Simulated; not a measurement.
# BGeP (singlet): B2PLYP, RKS PBE0, RPA-PBE over vertical spin and charge gaps and displaced geometries, cc-pVDZ

Aim: run BGeP (singlet) with these functionals over vertical spin and charge gaps and displaced geometries, and hold them against the top wave-function level at the same points.

Program: an electronic-structure code, Gaussian basis. Level of theory: cc-pVDZ, all electrons in the functionals, frozen cores in the correlation of double hybrids and RPA. These are calculated values, not measurements.

The runs, in order: B2PLYP, RKS PBE0, RPA-PBE, at charge 0, singlet; charge 0, triplet; charge 1, doublet; displaced geometry v1; displaced geometry v2 (not every functional at every point).

36 further runs of the same task are left out: 1 for a known fault of the program, 21 that didn't finish, 14 set aside as unsound or not needed.

### Step 1. The system

The geometry is a PBE0/def2-TZVP stationary point (not a proven minimum). No spin-orbit coupling is included. The filled d shell of Ge may be among the frozen orbitals whatever the setting's name suggests; the logs give the count.

3 atoms, charge 0, spin multiplicity 1.

Atoms are counted from 1 here; the program's logs count them from 0.

Bond lengths: B1–P2 1.899 Å, P2–Ge3 2.132 Å. Angles: B1–P2–Ge3 99.4°.

No dispersion term is added.

The geometry shown and the zero of energy belong to the point charge 0, singlet. The yardstick, RCCSD(T), and other wave-function levels (R restricted, U unrestricted, valence and pair active spaces) come from earlier runs.

### Step 2. B2PLYP, charge 0, singlet

The input, in.yaml:

```yaml
crystal:
  periodic: [false, false, false]
  atoms:
    - {symbol: B, position_ang: [0.000000, -1.147784, 2.057616]}
    - {symbol: P, position_ang: [0.000000, 0.554167, 1.215154]}
    - {symbol: Ge, position_ang: [0.000000, -0.065473, -0.824378]}
basis:
  gaussian: {orbitals: cc-pVDZ}
magnetization: {spin_polarized: true, initial_magnetization: 0}
hamiltonian: {xc: {name: B2PLYP}}
correlation: {electrons: outside_noble_gas}
```

Run with:

```bash
> dft run in.yaml --threads 1 --pin off --events-out ev --progress --plain --max-ram 2393MiB
```

Log:

```text
Functional definition: B2PLYP
  name "B2PLYP"
  cite "Grimme, J. Chem. Phys. 124, 034108 (2006) doi:10.1063/1.2148954"
  cite "Becke, Phys. Rev. A 38, 3098 (1988) doi:10.1103/PhysRevA.38.3098"
  cite "Lee, Yang & Parr, Phys. Rev. B 37, 785 (1988) doi:10.1103/PhysRevB.37.785"
  parameter a = 0.53
  parameter c = 0.27
  exchange = (1 - a)*b88_x + a*exact_x
  correlation = (1 - c)*lyp_c + c*(mp2_os + mp2_ss)
654 factors; integrals over basis functions are off by at most 9.9e-4 eV
mean field evaluation 1: about -66459.3705 eV, gradient 1.2e1 eV
mean field evaluation 2: about -66459.4028 eV, gradient 1.2e1 eV
mean field evaluation 4: about -66460.7216 eV, gradient 1.8e0 eV
mean field evaluation 8: about -66460.7622 eV, gradient 1.4e-1 eV
mean field evaluation 16: about -66460.7631 eV, gradient 4.1e-4 eV
mean field evaluation 32: about -66460.7549 eV, gradient 3.3e-1 eV
mean field evaluation 64: about -66460.7614 eV, gradient 8.0e-2 eV
mean field evaluation 96: about -66459.7658 eV, gradient 5.1e0 eV
mean field -66460.76626678 eV, -2442.3881115787 hartree, gradient 3.2e-6 eV, S^2 0.094283; 8 other end points of the search recorded, 0 dependent functions left out
20 core orbitals not correlated: weight in the atoms' cores, before any rotation towards them, 0.999 or more for the frozen orbitals, at most 0.001 for the correlated occupied ones
reference -66460.76638989 eV, -2442.3881161032 hartree; 6, 6 occupied and 33, 33 virtual orbitals, 654 factors
second order -9.17814085 eV of doubles, -0.00000000 eV of singles
Total energy: -66463.24448792 eV, -2442.4791845260 hartree
```

It took 43 s on 1 thread of AMD EPYC, shared host.

From the report: ⟨S²⟩ of the determinant 0.094 (pure singlet: 0.00).

### Step 3. B2PLYP, charge 0, triplet

Edit in.yaml of step 2 so:

```diff
@@ -8,3 +8,3 @@
   gaussian: {orbitals: cc-pVDZ}
-magnetization: {spin_polarized: true, initial_magnetization: 0}
+magnetization: {spin_polarized: true, initial_magnetization: 2}
 hamiltonian: {xc: {name: B2PLYP}}
```

The command is unchanged.

Log, cut to the lines that bear on the results:

```text
Functional definition: B2PLYP
  name "B2PLYP"
  cite "Grimme, J. Chem. Phys. 124, 034108 (2006) doi:10.1063/1.2148954"
  cite "Becke, Phys. Rev. A 38, 3098 (1988) doi:10.1103/PhysRevA.38.3098"
  cite "Lee, Yang & Parr, Phys. Rev. B 37, 785 (1988) doi:10.1103/PhysRevB.37.785"
[...]
654 factors; integrals over basis functions are off by at most 9.9e-4 eV
[...]
mean field -66459.99959229 eV, -2442.3599368109 hartree, gradient 2.4e-7 eV, S^2 2.028139; 4 other end points of the search recorded, 0 dependent functions left out
20 core orbitals not correlated: weight in the atoms' cores, before any rotation towards them, 0.999 or more for the frozen orbitals, at most 0.001 for the correlated occupied ones
reference -66459.99972069 eV, -2442.3599415296 hartree; 7, 5 occupied and 32, 34 virtual orbitals, 654 factors
second order -8.64539036 eV of doubles, -0.00000000 eV of singles
Total energy: -66462.33397609 eV, -2442.4457238333 hartree
```

Wall time 22 s (1 thread of AMD EPYC, shared host).

From the report: ⟨S²⟩ of the determinant 2.028 (pure triplet: 2.00).

From charge 0, singlet: +0.911 eV.

### Step 4. B2PLYP, charge 1, doublet

Edit in.yaml of step 3 so:

```diff
@@ -8,3 +8,4 @@
   gaussian: {orbitals: cc-pVDZ}
-magnetization: {spin_polarized: true, initial_magnetization: 2}
+total_charge: 1
+magnetization: {spin_polarized: true, initial_magnetization: 1}
 hamiltonian: {xc: {name: B2PLYP}}
```

Same command.

Log, cut to the lines that bear on the results:

```text
Functional definition: B2PLYP
  name "B2PLYP"
  cite "Grimme, J. Chem. Phys. 124, 034108 (2006) doi:10.1063/1.2148954"
  cite "Becke, Phys. Rev. A 38, 3098 (1988) doi:10.1103/PhysRevA.38.3098"
  cite "Lee, Yang & Parr, Phys. Rev. B 37, 785 (1988) doi:10.1103/PhysRevB.37.785"
[...]
654 factors; integrals over basis functions are off by at most 9.9e-4 eV
[...]
mean field -66453.22228222 eV, -2442.1108752595 hartree, gradient 7.3e-6 eV, S^2 0.768694; 2 other end points of the search recorded, 0 dependent functions left out
20 core orbitals not correlated: weight in the atoms' cores, before any rotation towards them, 0.999 or more for the frozen orbitals, at most 0.001 for the correlated occupied ones
reference -66453.22241601 eV, -2442.1108801763 hartree; 6, 5 occupied and 33, 34 virtual orbitals, 654 factors
second order -8.11529251 eV of doubles, -0.00000000 eV of singles
Total energy: -66455.41354498 eV, -2442.1914026810 hartree
```

Run time: 8.5 s. Hardware: 1 thread of AMD EPYC, shared host.

From the report: ⟨S²⟩ of the determinant 0.769 (pure doublet: 0.75).

From charge 0, singlet: +7.831 eV.

### Step 5. B2PLYP, displaced geometry v1

The input, in.yaml:

```yaml
crystal:
  periodic: [false, false, false]
  atoms:
    - {symbol: B, position_ang: [-0.029694, -1.170818, 2.094768]}
    - {symbol: P, position_ang: [-0.030528, 0.514990, 1.241153]}
    - {symbol: Ge, position_ang: [0.017436, -0.045340, -0.840993]}
basis:
  gaussian: {orbitals: cc-pVDZ}
magnetization: {spin_polarized: true, initial_magnetization: 0}
hamiltonian: {xc: {name: B2PLYP}}
correlation: {electrons: outside_noble_gas}
```

Same command.

Log, cut to the lines that bear on the results:

```text
Functional definition: B2PLYP
  name "B2PLYP"
  cite "Grimme, J. Chem. Phys. 124, 034108 (2006) doi:10.1063/1.2148954"
  cite "Becke, Phys. Rev. A 38, 3098 (1988) doi:10.1103/PhysRevA.38.3098"
  cite "Lee, Yang & Parr, Phys. Rev. B 37, 785 (1988) doi:10.1103/PhysRevB.37.785"
[...]
654 factors; integrals over basis functions are off by at most 9.9e-4 eV
[...]
mean field -66460.75341898 eV, -2442.3876394310 hartree, gradient 2.1e-6 eV, S^2 0.064333; 10 other end points of the search recorded, 0 dependent functions left out
20 core orbitals not correlated: weight in the atoms' cores, before any rotation towards them, 0.999 or more for the frozen orbitals, at most 0.000 for the correlated occupied ones
reference -66460.75354267 eV, -2442.3876439764 hartree; 6, 6 occupied and 33, 33 virtual orbitals, 654 factors
second order -9.28572215 eV of doubles, -0.00000000 eV of singles
Total energy: -66463.26068765 eV, -2442.4797798550 hartree
```

Wall time 72 s (1 thread of AMD EPYC, shared host).

From the report: ⟨S²⟩ of the determinant 0.064 (pure singlet: 0.00).

From charge 0, singlet: -0.016 eV.

### Step 6. B2PLYP, displaced geometry v2

The input, in.yaml:

```yaml
crystal:
  periodic: [false, false, false]
  atoms:
    - {symbol: B, position_ang: [0.100656, -1.134783, 2.052311]}
    - {symbol: P, position_ang: [-0.064218, 0.575542, 1.221443]}
    - {symbol: Ge, position_ang: [0.012402, -0.076522, -0.826269]}
basis:
  gaussian: {orbitals: cc-pVDZ}
magnetization: {spin_polarized: true, initial_magnetization: 0}
hamiltonian: {xc: {name: B2PLYP}}
correlation: {electrons: outside_noble_gas}
```

Same command.

Log, cut to the lines that bear on the results:

```text
Functional definition: B2PLYP
  name "B2PLYP"
  cite "Grimme, J. Chem. Phys. 124, 034108 (2006) doi:10.1063/1.2148954"
  cite "Becke, Phys. Rev. A 38, 3098 (1988) doi:10.1103/PhysRevA.38.3098"
  cite "Lee, Yang & Parr, Phys. Rev. B 37, 785 (1988) doi:10.1103/PhysRevB.37.785"
[...]
655 factors; integrals over basis functions are off by at most 9.9e-4 eV
[...]
mean field -66460.76970721 eV, -2442.3882380124 hartree, gradient 2.3e-6 eV, S^2 0.126983; 8 other end points of the search recorded, 0 dependent functions left out
20 core orbitals not correlated: weight in the atoms' cores, before any rotation towards them, 0.999 or more for the frozen orbitals, at most 0.000 for the correlated occupied ones
reference -66460.76983043 eV, -2442.3882425407 hartree; 6, 6 occupied and 33, 33 virtual orbitals, 655 factors
second order -9.16300632 eV of doubles, -0.00000000 eV of singles
Total energy: -66463.24384214 eV, -2442.4791607939 hartree
```

Run time: 39 s. Hardware: 1 thread of AMD EPYC, shared host.

From the report: ⟨S²⟩ of the determinant 0.127 (pure singlet: 0.00).

From charge 0, singlet: +0.001 eV.

### Step 7. RKS PBE0, charge 0, singlet

The input, in.yaml:

```yaml
crystal:
  periodic: [false, false, false]
  atoms:
    - {symbol: B, position_ang: [0.000000, -1.147784, 2.057616]}
    - {symbol: P, position_ang: [0.000000, 0.554167, 1.215154]}
    - {symbol: Ge, position_ang: [0.000000, -0.065473, -0.824378]}
basis:
  gaussian: {orbitals: cc-pVDZ}
hamiltonian: {xc: {name: PBE0}}
```

Launched as before.

Log:

```text
Functional definition: PBE0
  name "PBE0"
  cite "Adamo & Barone, J. Chem. Phys. 110, 6158 (1999) doi:10.1063/1.478522"
  cite "Perdew, Burke & Ernzerhof, Phys. Rev. Lett. 77, 3865 (1996) doi:10.1103/PhysRevLett.77.3865"
  parent pbe
  parameter a = 0.25
  parameter kappa = 0.804
  parameter beta = 0.06672455060314922
  exchange = (1 - a)*pbe_x(kappa = kappa, mu = beta*pi^2/3) + a*exact_x
  correlation = pbe_c(beta = beta)
654 factors; integrals over basis functions are off by at most 9.9e-4 eV
mean field evaluation 1: about -66465.2295 eV, gradient 2.1e1 eV
mean field evaluation 2: about -66441.5820 eV, gradient 7.3e1 eV
mean field evaluation 4: about -66467.0773 eV, gradient 5.3e0 eV
mean field evaluation 8: about -66467.2130 eV, gradient 7.3e-2 eV
mean field evaluation 16: about -66467.2130 eV, gradient 4.6e-5 eV
mean field -66467.21303126 eV, -2442.6250258036 hartree, gradient 4.1e-5 eV, S^2 0.000000; 0 other end points of the search recorded, 0 dependent functions left out
reference -66467.21305142 eV, -2442.6250265444 hartree; 26, 26 occupied and 33, 33 virtual orbitals, 654 factors
Total energy: -66467.21305142 eV, -2442.6250265444 hartree
```

Run time: 3.8 s. Hardware: 1 thread of AMD EPYC, shared host.

[end of part 1 of 2]
